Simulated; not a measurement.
Something may be wrong with this calculation of ZrPbO3.

File input.yaml:

```yaml
crystal:
  lattice:
    - [4.208933, 0.0, 0.0]
    - [0.0, 4.208933, 0.0]
    - [0.0, 0.0, 4.208933]
  atoms:
    - { symbol: Pb, position: [0.5, 0.5, 0.5] }
    - { symbol: Zr, position: [0.0, 0.0, 0.0] }
    - { symbol: O, position: [0.0, 0.5, 0.0] }
    - { symbol: O, position: [0.0, 0.0, 0.5] }
    - { symbol: O, position: [0.5, 0.0, 0.0] }
hamiltonian:
  xc: lda
  pseudopotentials: { kind: paw }
kpoints:
  mp_grid: { grid: [6, 6, 6] }
  band_path:
    path:
      - [[0.0, 0.0, 0.0], [0.0, 0.5, 0.0], [0.5, 0.5, 0.0], [0.0, 0.0, 0.0], [0.5, 0.5, 0.5], [0.0, 0.5, 0.0]]
      - [[0.5, 0.5, 0.0], [0.5, 0.5, 0.5]]
    npoints: 14
scf:
  occupations: { method: fermi_dirac, width: 0.05 }
  n_extra_bands: 12
  convergence: { dr2_threshold: 0.0 }
  max_iter: 50
output:
  forces: true
  stress: true
  eigenvalues: true
  fatbands: false
```

Potentials or basis: built-in PAW.

Command:

```bash
$ dft run input.yaml --threads 2 --pin off --max-ram 5632MiB --backend cpu --events-out ev --progress --plain --runs-dir out
```

Output:

```text
Error: invalid value for `scf.convergence.dr2_threshold`: must be finite and > 0; got 0 eV
```

What happened, and what is wrong with the input?

The input was rejected before any iteration. The input holds a flaw that was put in on purpose: a threshold that can't be met (scf.convergence.dr2_threshold = 0).

A sound run on the same cell differs in these lines of the main input:
```diff
@@ -25,2 +24,0 @@
-  convergence: { dr2_threshold: 0.0 }
-  max_iter: 50
@@ -31 +29 @@
-  fatbands: false
+  fatbands: true
```
